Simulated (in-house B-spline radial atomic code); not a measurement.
# At¹¹⁺: excited configurations

Aim: the energies of several excited configurations of At¹¹⁺ above a reference configuration, each from its own self-consistent run.

Program: in-house B-spline radial atomic code version 1. Level of theory: Dirac-Hartree-Fock, average of configuration, Fermi nucleus, basis-set limit. These are calculated values, not measurements, unless marked.

## 1. What is computed

| Quantity | Value |
| --- | --- |
| element | astatine (Z = 85) |
| charge | +11 |
| electrons | 74 |
| configuration | [Xe] 4f14 5d6 |
| Hamiltonian | Dirac-Coulomb |
| nucleus | Fermi, rms radius 5.539 fm |

Outer shells as boxes (Hund's rule):

[Xe] 4f14 5d6
```
[Xe] core
4f [↑↓][↑↓][↑↓][↑↓][↑↓][↑↓][↑↓]
5d [↑↓][↑ ][↑ ][↑ ][↑ ]
```

The boxes draw the filling by Hund's rule, which heavy ions in jj coupling don't follow; these runs average over all states of the configuration.

The run's settings:

```ini
Z = 85
electrons = 74.0
configuration = [Xe] 4f14 5d6
hamiltonian = dirac
method = hf
spin_polarised = False
nucleus = fermi
rms_radius = 5.539118752509976
mass_number = 210
atomic_mass = 209.987147423
speed_of_light = 137.035999084
```

The reference is known from an earlier run: -22874.991646 hartree in all. Up to eight levels, counted from the top:

| orbital | occupation | energy (eV) | <r> (bohr) |
| --- | --- | --- | --- |
| 4d5/2 | 6 | -706.87 | 0.4092 |
| 4f5/2 | 6 | -408.60 | 0.4108 |
| 4f7/2 | 8 | -401.89 | 0.4164 |
| 5s1/2 | 2 | -385.85 | 0.7808 |
| 5p1/2 | 2 | -331.27 | 0.8172 |
| 5p3/2 | 4 | -298.27 | 0.8853 |
| 5d3/2 | 2.4 | -219.06 | 0.9939 |
| 5d5/2 | 3.6 | -214.14 | 1.018 |

## 2. Configuration [Xe] 4f13 5d6 8p1

The settings differ from step 1 so:

```diff
@@ -2,3 +2,3 @@
 electrons = 74.0
-configuration = [Xe] 4f14 5d6
+configuration = [Xe] 4f13 5d6 8p1
 hamiltonian = dirac
```

The program writes no log. Results of the run, from its result record (rounded, main fields):

```text
{
  "status": "converged",
  "scf [iteration, energy, orbital gradient]": [
    [1, -22843.8630866, 1.36],
    [2, -22859.0359728, 0.535],
    [3, -22862.3985703, 0.114],
    [4, -22862.5769319, 0.0375],
    [5, -22862.5893463, 0.0134],
    [6, -22862.5915136, 0.0036],
    [7, -22862.5916232, 8.37e-05],
    [8, -22862.5916232, 9.71e-06],
    [9, -22862.5916232, 4.49e-07]
  ],
  "energy [hartree]": {"total": -22862.5916233, "kinetic": 26951.4716343, "nuclear": -57561.5470928, "coulomb": 8142.64022698, "exact_exchange": -395.156391726},
  "breit [hartree]": {"gaunt": 31.50922, "retardation": -3.338348, "frequency_dependence": -0.6764938},
  "qed [hartree]": {"self_energy": 24.27703, "uehling": -5.403419, "wichmann_kroll": 0.2609196},
  "recoil [hartree]": 0.03525225,
  "total_with_corrections [hartree]": -22815.9274661,
  "orbitals [hartree, bohr; first row names the columns]": [
    ["name", "occ", "eps", "<r>"],
    ["1s1/2", 2.0, -3550.2791, 0.015288],
    ["2s1/2", 2.0, -656.10861, 0.063562],
    ["2p1/2", 2.0, -630.14681, 0.052033],
    ["2p3/2", 4.0, -534.47188, 0.061291],
    ["3s1/2", 2.0, -169.08862, 0.16503],
    ["3p1/2", 2.0, -157.40245, 0.1559],
    ["3p3/2", 4.0, -135.56607, 0.17261],
    ["3d3/2", 4.0, -116.7527, 0.14985],
    ["3d5/2", 6.0, -112.20255, 0.15489],
    ["4s1/2", 2.0, -47.401326, 0.36167],
    ["4p1/2", 2.0, -42.229978, 0.36194],
    ["4p3/2", 4.0, -36.653632, 0.3947],
    ["4d3/2", 4.0, -28.249802, 0.3962],
    ["4d5/2", 6.0, -27.195, 0.40664],
    ["5s1/2", 2.0, -15.025975, 0.77],
    ["5p1/2", 2.0, -12.985844, 0.80364],
    ["5p3/2", 4.0, -11.717995, 0.86901],
    ["4f5/2", 5.5714, -16.288017, 0.40511],
    ["4f7/2", 7.4286, -16.03637, 0.41043],
    ["5d3/2", 2.4, -8.7322007, 0.96668],
    ["5d5/2", 3.6, -8.5370089, 0.98912],
    ["8p1/2", 0.33333, -2.2267958, 4.0046],
    ["8p3/2", 0.66667, -2.1438357, 4.1612]
  ],
  "sum_r [bohr^k]": {"-1": 677.2713, "1": 32.33767, "2": 37.66686},
  "energy_minus_base [hartree]": 12.4000226,
  "energy_minus_base_with_corrections [hartree]": 12.411578
}
```

It took 3.3 s on 1 thread, shared host.

energy_minus_base is the energy less that of the reference run.

## 3. Run with [Xe] 4f13 5d6 7s1

The settings differ from step 2 so:

```diff
@@ -2,3 +2,3 @@
 electrons = 74.0
-configuration = [Xe] 4f13 5d6 8p1
+configuration = [Xe] 4f13 5d6 7s1
 hamiltonian = dirac
```

Result record:

```text
{
  "status": "converged",
  "scf [iteration, energy, orbital gradient]": [
    [1, -22845.4339641, 1.37],
    [2, -22860.5480748, 0.532],
    [3, -22863.8403679, 0.127],
    [4, -22864.0151197, 0.0417],
    [5, -22864.0272408, 0.0135],
    [6, -22864.0293726, 0.00356],
    [7, -22864.0294797, 8.17e-05],
    [8, -22864.0294798, 9.56e-06],
    [9, -22864.0294798, 4.05e-07]
  ],
  "energy [hartree]": {"total": -22864.0294798, "kinetic": 26953.3334073, "nuclear": -57576.2572433, "coulomb": 8154.08787677, "exact_exchange": -395.193520567},
  "breit [hartree]": {"gaunt": 31.50988, "retardation": -3.338353, "frequency_dependence": -0.6763736},
  "qed [hartree]": {"self_energy": 24.27936, "uehling": -5.403962, "wichmann_kroll": 0.2609444},
  "recoil [hartree]": 0.03525513,
  "total_with_corrections [hartree]": -22817.362725,
  "orbitals [hartree, bohr; first row names the columns]": [
    ["name", "occ", "eps", "<r>"],
    ["1s1/2", 2.0, -3550.1159, 0.015288],
    ["2s1/2", 2.0, -655.94883, 0.063561],
    ["2p1/2", 2.0, -629.98537, 0.052033],
    ["2p3/2", 4.0, -534.31075, 0.061291],
    ["3s1/2", 2.0, -168.93074, 0.16503],
    ["3p1/2", 2.0, -157.24284, 0.1559],
    ["3p3/2", 4.0, -135.40663, 0.17261],
    ["3d3/2", 4.0, -116.59298, 0.14985],
    ["3d5/2", 6.0, -112.04287, 0.15489],
    ["4s1/2", 2.0, -47.246139, 0.36166],
    ["4p1/2", 2.0, -42.072484, 0.36196],
    ["4p3/2", 4.0, -36.49656, 0.39473],
    ["4d3/2", 4.0, -28.092683, 0.39622],
    ["4d5/2", 6.0, -27.038017, 0.40667],
    ["5s1/2", 2.0, -14.878814, 0.77001],
    ["5p1/2", 2.0, -12.835743, 0.80407],
    ["5p3/2", 4.0, -11.569511, 0.86967],
    ["4f5/2", 5.5714, -16.130996, 0.40517],
    ["4f7/2", 7.4286, -15.879413, 0.41049],
    ["5d3/2", 2.4, -8.5860339, 0.96774],
    ["5d5/2", 3.6, -8.3914691, 0.99027],
    ["7s1/2", 1.0, -3.6098917, 2.5392]
  ],
  "sum_r [bohr^k]": {"-1": 677.4444, "1": 30.77934, "2": 26.05895},
  "energy_minus_base [hartree]": 10.9621661,
  "energy_minus_base_with_corrections [hartree]": 10.9763191
}
```

It took 2.8 s on 1 thread, shared host.

## 4. Configuration [Kr] 4d10 4f14 5s2 5p5 5d6 7d1

The settings differ from step 3 so:

```diff
@@ -2,3 +2,3 @@
 electrons = 74.0
-configuration = [Xe] 4f13 5d6 7s1
+configuration = [Kr] 4d10 4f14 5s2 5p5 5d6 7d1
 hamiltonian = dirac
```

Result record:

```text
{
  "status": "converged",
  "scf [iteration, energy, orbital gradient]": [
    [1, -22850.7863277, 1.29],
    [2, -22863.4756369, 0.519],
    [3, -22866.1779239, 0.0993],
    [4, -22866.307241, 0.0318],
    [5, -22866.3167382, 0.0114],
    [6, -22866.3181153, 0.00411],
    [7, -22866.3182375, 5.25e-05],
    [8, -22866.3182376, 1.01e-05],
    [9, -22866.3182376, 3.36e-07]
  ],
  "energy [hartree]": {"total": -22866.3182376, "kinetic": 26952.0226866, "nuclear": -57606.7322426, "coulomb": 8184.91989018, "exact_exchange": -396.528571717},
  "breit [hartree]": {"gaunt": 31.48188, "retardation": -3.333707, "frequency_dependence": -0.6751557},
  "qed [hartree]": {"self_energy": 24.27149, "uehling": -5.402808, "wichmann_kroll": 0.2608869},
  "recoil [hartree]": 0.03523809,
  "total_with_corrections [hartree]": -22819.6804078,
  "orbitals [hartree, bohr; first row names the columns]": [
    ["name", "occ", "eps", "<r>"],
    ["1s1/2", 2.0, -3549.714, 0.015288],
    ["2s1/2", 2.0, -655.43429, 0.063557],
    ["2p1/2", 2.0, -629.49205, 0.052029],
    ["2p3/2", 4.0, -533.79912, 0.061286],
    ["3s1/2", 2.0, -168.31694, 0.16503],
    ["3p1/2", 2.0, -156.63493, 0.15591],
    ["3p3/2", 4.0, -134.79763, 0.17263],
    ["3d3/2", 4.0, -116.00074, 0.14986],
    ["3d5/2", 6.0, -111.44804, 0.15491],
    ["4s1/2", 2.0, -46.775342, 0.36261],
    ["4p1/2", 2.0, -41.610089, 0.36335],
    ["4p3/2", 4.0, -36.075763, 0.3966],
    ["4d3/2", 4.0, -27.702529, 0.39811],
    ["4d5/2", 6.0, -26.659463, 0.40875],
    ["4f5/2", 6.0, -15.696612, 0.40979],
    ["4f7/2", 8.0, -15.449876, 0.41534],
    ["5s1/2", 2.0, -14.681861, 0.77572],
    ["5p1/2", 1.6667, -12.732505, 0.81038],
    ["5p3/2", 3.3333, -11.500888, 0.87632],
    ["5d3/2", 2.4, -8.5267851, 0.97888],
    ["5d5/2", 3.6, -8.3372253, 1.0013],
    ["7d3/2", 0.4, -2.6624144, 3.1963],
    ["7d5/2", 0.6, -2.6343699, 3.2324]
  ],
  "sum_r [bohr^k]": {"-1": 677.8029, "1": 31.22815, "2": 30.17626},
  "energy_minus_base [hartree]": 8.67340834,
  "energy_minus_base_with_corrections [hartree]": 8.65863624
}
```

It took 3.6 s on 1 thread, shared host.

## 5. Configuration [Xe] 4f13 5d6 6g1

The settings differ from step 4 so:

```diff
@@ -2,3 +2,3 @@
 electrons = 74.0
-configuration = [Kr] 4d10 4f14 5s2 5p5 5d6 7d1
+configuration = [Xe] 4f13 5d6 6g1
 hamiltonian = dirac
```

Result record:

```text
{
  "status": "converged",
  "scf [iteration, energy, orbital gradient]": [
    [1, -22843.711953, 1.36],
    [2, -22858.973502, 0.534],
    [3, -22862.3286785, 0.114],
    [4, -22862.5090636, 0.037],
    [5, -22862.5218015, 0.0134],
    [6, -22862.5239918, 0.0034],
    [7, -22862.5240893, 6.58e-05],
    [8, -22862.5240893, 7.36e-06],
    [9, -22862.5240893, 2.04e-07]
  ],
  "energy [hartree]": {"total": -22862.5240893, "kinetic": 26951.281644, "nuclear": -57566.3413083, "coulomb": 8147.68785599, "exact_exchange": -395.152281009},
  "breit [hartree]": {"gaunt": 31.50743, "retardation": -3.338069, "frequency_dependence": -0.6764297},
  "qed [hartree]": {"self_energy": 24.27688, "uehling": -5.403413, "wichmann_kroll": 0.2609191},
  "recoil [hartree]": 0.03525322,
  "total_with_corrections [hartree]": -22815.8615224,
  "orbitals [hartree, bohr; first row names the columns]": [
    ["name", "occ", "eps", "<r>"],
    ["1s1/2", 2.0, -3550.2215, 0.015288],
    ["2s1/2", 2.0, -656.04701, 0.063561],
    ["2p1/2", 2.0, -630.08584, 0.052033],
    ["2p3/2", 4.0, -534.41027, 0.061291],
    ["3s1/2", 2.0, -169.02261, 0.16503],
    ["3p1/2", 2.0, -157.3366, 0.1559],
    ["3p3/2", 4.0, -135.49972, 0.1726],
    ["3d3/2", 4.0, -116.68736, 0.14985],
    ["3d5/2", 6.0, -112.13703, 0.15488],
    ["4s1/2", 2.0, -47.330212, 0.36166],
    ["4p1/2", 2.0, -42.158772, 0.36193],
    ["4p3/2", 4.0, -36.581773, 0.39468],
    ["4d3/2", 4.0, -28.178496, 0.39617],
    ["4d5/2", 6.0, -27.123491, 0.40661],
    ["5s1/2", 2.0, -14.948992, 0.77011],
    ["5p1/2", 2.0, -12.909247, 0.80383],
    ["5p3/2", 4.0, -11.641876, 0.86932],
    ["4f5/2", 5.5714, -16.217038, 0.40506],
    ["4f7/2", 7.4286, -15.965311, 0.41037],
    ["5d3/2", 2.4, -8.6585888, 0.96734],
    ["5d5/2", 3.6, -8.4637296, 0.98986],
    ["6g7/2", 0.44444, -2.1037251, 3.349],
    ["6g9/2", 0.55556, -2.1045121, 3.3483]
  ],
  "sum_r [bohr^k]": {"-1": 677.3277, "1": 31.58222, "2": 31.79331},
  "energy_minus_base [hartree]": 12.4675566,
  "energy_minus_base_with_corrections [hartree]": 12.4775217
}
```

It took 4.4 s on 1 thread, shared host.

Radial density 4πr²n(r) and radial functions P(r) = rR(r):

| r (bohr) | 4πr²n | 4f7/2 | 5d5/2 | 6g9/2 |
| --- | --- | --- | --- | --- |
| 0.00187 | 35.06 | 0.0000 | 0.0001 | 0.0000 |
| 0.00296 | 59.93 | 0.0000 | 0.0002 | 0.0000 |
| 0.00469 | 92.06 | 0.0000 | 0.0008 | 0.0000 |
| 0.00743 | 120.0 | 0.0001 | 0.0029 | 0.0000 |
| 0.0118 | 125.3 | 0.0004 | 0.0101 | 0.0000 |
| 0.0186 | 112.4 | 0.0019 | 0.0319 | 0.0000 |
| 0.0295 | 128.9 | 0.0097 | 0.0916 | 0.0000 |
| 0.0468 | 161.3 | 0.0438 | 0.2211 | 0.0001 |
| 0.0742 | 131.8 | 0.1668 | 0.3980 | 0.0004 |
| 0.118 | 149.9 | 0.5076 | 0.3995 | 0.0021 |
| 0.186 | 111.2 | 1.1053 | -0.0834 | 0.0097 |
| 0.295 | 99.85 | 1.6022 | -0.6388 | 0.0360 |
| 0.467 | 66.24 | 1.3670 | -0.1097 | 0.1065 |
| 0.741 | 28.31 | 0.5982 | 1.0189 | 0.2600 |
| 1.17 | 10.56 | 0.1099 | 0.9844 | 0.4624 |
| 1.86 | 0.5249 | 0.0054 | 0.2500 | 0.3146 |
| 2.95 | 0.2410 | 0.0000 | 0.0112 | -0.4907 |
| 4.67 | 0.2009 | 0.0000 | 0.0000 | -0.4480 |
| 7.40 | 0.001037 | 0.0000 | 0.0000 | -0.0322 |
| 11.7 | 7.277e-09 | 0.0000 | 0.0000 | -0.0001 |

Clear maxima of the radial density (full grid of the record): 0.0094, 0.047, 0.12, 0.29, 3.7 bohr.

X-ray form factor of the spherical density:

| sinθ/λ (1/Å) | f (electrons) |
| --- | --- |
| 0 | 74.000 |
| 0.1 | 71.993 |
| 0.2 | 67.901 |
| 0.3 | 62.635 |
| 0.4 | 56.660 |
| 0.6 | 45.866 |
| 0.8 | 37.806 |
| 1 | 31.750 |
| 1.4 | 22.932 |
| 1.8 | 17.600 |
| 2.5 | 13.234 |
| 4 | 7.502 |
| 6 | 4.635 |

## 6. Configuration [Xe] 4f13 5d6 9f1

The settings differ from step 5 so:

```diff
@@ -2,3 +2,3 @@
 electrons = 74.0
-configuration = [Xe] 4f13 5d6 6g1
+configuration = [Xe] 4f13 5d6 9f1
 hamiltonian = dirac
```

Result record:

```text
{
  "status": "converged",
  "scf [iteration, energy, orbital gradient]": [
    [1, -22842.7681922, 1.36],
    [2, -22858.1128888, 0.534],
    [3, -22861.3825372, 0.115],
    [4, -22861.5571664, 0.0379],
    [5, -22861.5692769, 0.0136],
    [6, -22861.5714258, 0.00343],
    [7, -22861.5715251, 6.53e-05],
    [8, -22861.5715251, 8.69e-06],
    [9, -22861.5715251, 1.73e-07]
  ],
  "energy [hartree]": {"total": -22861.5715251, "kinetic": 26950.3349106, "nuclear": -57550.8526401, "coulomb": 8134.08713133, "exact_exchange": -395.140927028},
  "breit [hartree]": {"gaunt": 31.50774, "retardation": -3.338119, "frequency_dependence": -0.6764323},
  "qed [hartree]": {"self_energy": 24.27688, "uehling": -5.403411, "wichmann_kroll": 0.260919},
  "recoil [hartree]": 0.03525059,
  "total_with_corrections [hartree]": -22814.9087011,
  "orbitals [hartree, bohr; first row names the columns]": [
    ["name", "occ", "eps", "<r>"],
    ["1s1/2", 2.0, -3550.4037, 0.015288],
    ["2s1/2", 2.0, -656.2294, 0.063561],
    ["2p1/2", 2.0, -630.26817, 0.052033],
    ["2p3/2", 4.0, -534.59267, 0.061291],
    ["3s1/2", 2.0, -169.2063, 0.16503],
    ["3p1/2", 2.0, -157.52016, 0.1559],
    ["3p3/2", 4.0, -135.68361, 0.17261],
    ["3d3/2", 4.0, -116.87088, 0.14985],
    ["3d5/2", 6.0, -112.32065, 0.15488],
    ["4s1/2", 2.0, -47.517881, 0.36167],
    ["4p1/2", 2.0, -42.346421, 0.36194],
    ["4p3/2", 4.0, -36.769964, 0.3947],
    ["4d3/2", 4.0, -28.366588, 0.39619],
    ["4d5/2", 6.0, -27.311742, 0.40663],
    ["5s1/2", 2.0, -15.139506, 0.76995],
    ["5p1/2", 2.0, -13.099165, 0.80356],
    ["5p3/2", 4.0, -11.830831, 0.86888],
    ["4f5/2", 5.5714, -16.404906, 0.40508],
    ["4f7/2", 7.4286, -16.153249, 0.41039],
    ["5d3/2", 2.4, -8.8448407, 0.96623],
    ["5d5/2", 3.6, -8.6494478, 0.98863],
    ["9f5/2", 0.42857, -1.1528598, 7.334],
    ["9f7/2", 0.57143, -1.1501307, 7.3527]
  ],
  "sum_r [bohr^k]": {"-1": 677.1455, "1": 35.56926, "2": 79.45584},
  "energy_minus_base [hartree]": 13.4201208,
  "energy_minus_base_with_corrections [hartree]": 13.430343
}
```

Run time: 3.5 s. Hardware: 1 thread, shared host.

## 7. Energies above the reference

| net move | configuration | energy above the reference (eV) | with Breit, QED, recoil (eV) | largest <r> (bohr) |
| --- | --- | --- | --- | --- |
| 5p → 7d | [Kr] 4d10 4f14 5s2 5p5 5d6 7d1 | 236.02 | 235.61 | 3.23 |
| 4f → 7s | [Xe] 4f13 5d6 7s1 | 298.30 | 298.68 | 2.54 |
| 4f → 8p | [Xe] 4f13 5d6 8p1 | 337.42 | 337.74 | 4.16 |
| 4f → 6g | [Xe] 4f13 5d6 6g1 | 339.26 | 339.53 | 3.35 |
| 4f → 9f | [Xe] 4f13 5d6 9f1 | 365.18 | 365.46 | 7.35 |

Quantum defects of the promoted electron, δ = n − ζ/√(−2ε) with ζ = 12 and ε its orbital energy in hartree:

| promotion | δ |
| --- | --- |
| 5p → 7d | 1.783 |
| 4f → 7s | 2.534 |
| 4f → 8p | 2.242 |
| 4f → 6g | 0.150 |
| 4f → 9f | 1.092 |

At the bottom stands 5p → 7d (236.02 eV), at the top 4f → 9f (365.18 eV). 5 of them lie more than 2 % above the ionisation threshold that Koopmans' theorem gives (214.14 eV), where such states can decay by emitting an electron. Of those tabulated, the defect is largest for 7s (2.53) and least for 6g (0.15): low angular momentum penetrates the core, high angular momentum stays outside it. Two partly filled shells share a symmetry and can mix in the average, which may lower the energy, for: 5p → 7d; 4f → 9f. These are averages over configurations, without correlation, not spectroscopic levels.
